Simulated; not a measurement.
Program: an electronic-structure code.

Input:

```yaml
accuracy: low
crystal:
  lattice:
    - [0.0, 4.037, 4.037]
    - [4.037, 0.0, 4.037]
    - [4.037, 4.037, 0.0]
  atoms:
    - { symbol: Mg, position: [0.03196422, -0.02034968, -0.00825786] }
    - { symbol: O, position: [0.26243804, 0.25485139, 0.2322418] }
    - { symbol: Mg, position: [0.00053753, 8.68e-05, 0.49030587] }
    - { symbol: O, position: [0.28060219, 0.22728157, 0.71976047] }
    - { symbol: Mg, position: [-0.02439909, 0.49986644, 0.01804836] }
    - { symbol: O, position: [0.3002411, 0.74485497, 0.22072377] }
    - { symbol: Mg, position: [0.0145196, 0.4816045, 0.49795231] }
    - { symbol: O, position: [0.27166519, 0.74832864, 0.72795119] }
    - { symbol: Mg, position: [0.49702054, 0.02254014, -0.02868184] }
    - { symbol: O, position: [0.75284514, 0.24793385, 0.23605015] }
    - { symbol: Mg, position: [0.48361775, 0.00924795, 0.47233772] }
    - { symbol: O, position: [0.77074353, 0.26317042, 0.73923965] }
    - { symbol: Mg, position: [0.50852419, 0.5075318, -0.00028113] }
    - { symbol: O, position: [0.77384714, 0.75479048, 0.22523576] }
    - { symbol: Mg, position: [0.47614469, 0.49039373, 0.51708221] }
    - { symbol: O, position: [0.74499355, 0.79124877, 0.71981392] }
    - { symbol: H, position: [0.08239822, 0.61940181, 0.64386699], spin: 1.0 }
magnetization:
  spin_polarized: true
basis:
  ecutwfc: 420.0
kpoints:
  mp_grid: { grid: [2, 2, 2] }
hamiltonian:
  xc: pbe
  pseudopotentials: { kind: paw, paw: { folder: soft_1 } }
scf:
  occupations: { method: fermi_dirac, width: 0.05 }
  lower_state_search: "off"
  max_iter: 50
md:
  timestep: 0.5
  n_steps: 25
  ensemble: nvt_langevin
  temperature: 1680.0
  initial_velocities: maxwell_boltzmann
  seed: 220043
  friction: 0.01
  pressure: 1.0
```

Command:

```bash
$ dft run input.yaml --threads 1 --pin off --max-ram 3072MiB --backend cpu --events-out ev --progress --plain --runs-dir out
```

**Question.** What happens when this is run?

**Answer.** The program refused the input.

```
Error: invalid value for `md.pressure`: only applies to ensemble: npt_langevin — drop it or switch ensemble
```

Cost: the PBE dynamics run behind this (17 atoms in its input) lasted 0.03 s of wall time on one thread of Arm Neoverse V1. The host was shared with other jobs. The program was a development build.
